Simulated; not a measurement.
# CH6F2Si2: single points with varied inputs, part 2 of 2

Gaussian basis; the settings change from run to run. The steps go on from the part before.

### Step 9. PBE0/def2-mTZVP

Set apart from the defaults: coordinates scaled by 1.12, high accuracy.

in.yaml

```yaml
crystal:
  periodic: [false, false, false]
  atoms:
    - {symbol: C, position_ang: [-1.201334, 1.295713, 0.782071]}
    - {symbol: Si, position_ang: [0.534367, 0.119080, 0.851793]}
    - {symbol: Si, position_ang: [0.771893, -1.318853, -1.330766]}
    - {symbol: F, position_ang: [-0.675292, -2.352553, -1.521251]}
    - {symbol: F, position_ang: [0.810075, -0.236298, -2.754061]}
    - {symbol: H, position_ang: [-2.194954, 0.590829, 0.676506]}
    - {symbol: H, position_ang: [-1.310204, 1.964526, 1.800145]}
    - {symbol: H, position_ang: [-1.167997, 2.055231, -0.175692]}
    - {symbol: H, position_ang: [0.505656, -0.930425, 2.148420]}
    - {symbol: H, position_ang: [1.903484, 1.062803, 0.987538]}
    - {symbol: H, position_ang: [2.097555, -2.313893, -1.441634]}
basis:
  gaussian: {orbitals: def2-mTZVP}
hamiltonian: {xc: {name: PBE0}}
accuracy: high
```

Started as:

```bash
> dft run in.yaml --threads 4 --pin off --events-out ev --progress --plain --max-ram 10444MiB
```

What it wrote:

```text
Functional definition: PBE0
  name "PBE0"
  cite "Adamo & Barone, J. Chem. Phys. 110, 6158 (1999) doi:10.1063/1.478522"
  cite "Perdew, Burke & Ernzerhof, Phys. Rev. Lett. 77, 3865 (1996) doi:10.1103/PhysRevLett.77.3865"
  parent pbe
  parameter a = 0.25
  parameter kappa = 0.804
  parameter beta = 0.06672455060314922
  exchange = (1 - a)*pbe_x(kappa = kappa, mu = beta*pi^2/3) + a*exact_x
  correlation = pbe_c(beta = beta)
2410 factors; integrals over basis functions are off by at most 4.0e-8 eV
mean field evaluation 1: about -22306.8191 eV, gradient 6.1e1 eV
mean field evaluation 2: about -22293.3056 eV, gradient 1.1e2 eV
mean field evaluation 4: about -22313.7013 eV, gradient 5.0e0 eV
mean field evaluation 8: about -22313.9424 eV, gradient 2.1e-1 eV
mean field evaluation 16: about -22313.9425 eV, gradient 7.8e-5 eV
mean field -22313.94247923 eV, -820.0222611784 hartree, gradient 5.9e-8 eV, S^2 0.000000; 0 other end points of the search recorded, 0 dependent functions left out
reference -22313.94248284 eV, -820.0222613108 hartree; 29, 29 occupied and 90, 90 virtual orbitals, 2410 factors
Total energy: -22313.94248284 eV, -820.0222613108 hartree
```

Run time: 1.5 s. Hardware: 4 threads of AMD EPYC 9R45, shared host; peak memory 0.51 GiB.

### Step 10. PBE0/6-31G

This run has multiplicity 3, atoms shaken by 0.08 Å, density fitting with cc-pVTZ-jkfit, D3(BJ) with three-body dispersion.

in.yaml

```yaml
crystal:
  periodic: [false, false, false]
  atoms:
    - {symbol: C, position_ang: [-0.949121, 1.077000, 0.722796]}
    - {symbol: Si, position_ang: [0.429045, 0.139050, 0.702496]}
    - {symbol: Si, position_ang: [0.752713, -1.367073, -1.199152]}
    - {symbol: F, position_ang: [-0.447082, -2.139935, -1.264781]}
    - {symbol: F, position_ang: [0.669045, -0.339262, -2.459337]}
    - {symbol: H, position_ang: [-1.944283, 0.443752, 0.801296]}
    - {symbol: H, position_ang: [-1.148554, 1.732527, 1.590724]}
    - {symbol: H, position_ang: [-1.053808, 1.933492, -0.152212]}
    - {symbol: H, position_ang: [0.483487, -0.766809, 1.844036]}
    - {symbol: H, position_ang: [1.772019, 0.982511, 0.778953]}
    - {symbol: H, position_ang: [1.867998, -2.086533, -1.176184]}
basis:
  gaussian: {orbitals: 6-31G, fitting: {mean_field: cc-pVTZ-jkfit}}
magnetization: {spin_polarized: true, initial_magnetization: 2}
hamiltonian: {xc: {name: PBE0}, dispersion: d3bjatm}
output: {forces: true}
```

Launched as before.

What it wrote, cut to the lines that bear on the results:

```text
Functional definition: PBE0
  name "PBE0"
  cite "Adamo & Barone, J. Chem. Phys. 110, 6158 (1999) doi:10.1063/1.478522"
  cite "Perdew, Burke & Ernzerhof, Phys. Rev. Lett. 77, 3865 (1996) doi:10.1103/PhysRevLett.77.3865"
  parent pbe
[...]
659 factors; integrals over basis functions are off by at most 5.3e-3 eV
[...]
mean field -22299.71592066 eV, -819.4994447941 hartree, gradient 2.1e-7 eV, S^2 2.001792; 5 other end points of the search recorded, 0 dependent functions left out
[...]
reference -22299.71595561 eV, -819.4994460781 hartree; 30, 28 occupied and 35, 37 virtual orbitals, 659 factors
Total energy: -22299.91797770 eV, -819.5068702532 hartree
Atom 0 at    -0.949121     1.077000     0.722796 Å, force    -7.939972     5.491543    -0.705848 eV/Å
Atom 1 at     0.429045     0.139050     0.702496 Å, force     4.422204    -0.309685     0.427987 eV/Å
Atom 2 at     0.752713    -1.367073    -1.199152 Å, force    10.948808     6.664795     0.706870 eV/Å
Atom 3 at    -0.447082    -2.139935    -1.264781 Å, force   -12.740474    -7.868165     0.243085 eV/Å
Atom 4 at     0.669045    -0.339262    -2.459337 Å, force     0.179925     1.920375    -1.051735 eV/Å
Atom 5 at    -1.944283     0.443752     0.801296 Å, force     1.931506     1.052859    -0.806085 eV/Å
Atom 6 at    -1.148554     1.732527     1.590724 Å, force     0.283776     0.384241     0.695766 eV/Å
Atom 7 at    -1.053808     1.933492    -0.152212 Å, force     0.239604    -2.644597     1.835092 eV/Å
Atom 8 at     0.483487    -0.766809     1.844036 Å, force    -0.199654    -1.224400     0.316774 eV/Å
Atom 9 at     1.772019     0.982511     0.778953 Å, force    -0.813738    -0.671877    -0.794437 eV/Å
Atom 10 at     1.867998    -2.086533    -1.176184 Å, force     3.688015    -2.795090    -0.867470 eV/Å
Dipole moment:     0.030369     0.132300     0.509039 e Å
```

Wall time 1.6 s (4 threads of AMD EPYC 9R45, shared host).

Largest force 14.976 eV/Å, dipole 2.53 D, ⟨S²⟩ 2.002.

### Step 11. All runs side by side

| level | charge | multiplicity | geometry | functions | energy (eV) | time |
| --- | --- | --- | --- | --- | --- | --- |
| wB97/cc-pVTZ | 0 | 1 | relaxed | 242 | -22329.200 | 13 s |
| B2GP-PLYP/def2-TZVPD | 0 | 3 | relaxed | 257 | -22311.262 | 26 s |
| wB97M-V/def2-mTZVP | 1 | 2 | relaxed | 119 | -22316.202 | 2.9 s |
| wB97X/x2c-TZVPPall | 0 | 1 | relaxed | 261 | -22367.815 | 2.9 s |
| B3LYP5/pcseg-2 | 0 | 1 | relaxed | 242 | -22326.772 | 1.8 s |
| r2SCAN/def2-TZVPP | 0 | 1 | scaled | 261 | -22324.558 | 9 s |
| PBE0-DH/def2-SVP | 0 | 1 | relaxed, point charge | 108 | -22301.947 | 1.2 s |
| PBE0/def2-mTZVP | 0 | 1 | scaled | 119 | -22313.942 | 1.5 s |
| PBE0/6-31G | 0 | 3 | shaken | 65 | -22299.918 | 1.6 s |

### Step 12. Outcome

The summary covers parts 1 to 2.

```
                                         quantity                       value
                                             runs                           9
                                         quickest     PBE0-DH/def2-SVP, 1.2 s
                                          slowest  B2GP-PLYP/def2-TZVPD, 26 s
spread of total energies, same state and geometry                     41.0 eV
                  dipole, same state and geometry              1.75 to 1.89 D
```

Run time spans a factor of 21, from PBE0-DH/def2-SVP to B2GP-PLYP/def2-TZVPD. The jobs differ in tasks and options as well as level. The totals spread over 41 eV; they can't be compared across methods or bases. Some of these runs are scalar-relativistic and others not, which shifts the totals of all-electron atoms past neon by eV; core potentials, where a basis has them, take the core out of the total altogether. At the PBE0-D4/def2-TZVP geometry and in the same state, runs without warnings or point charges leave forces up to 0.71 eV/Å (wB97/cc-pVTZ), against 6.7 eV/Å where the atoms were moved.
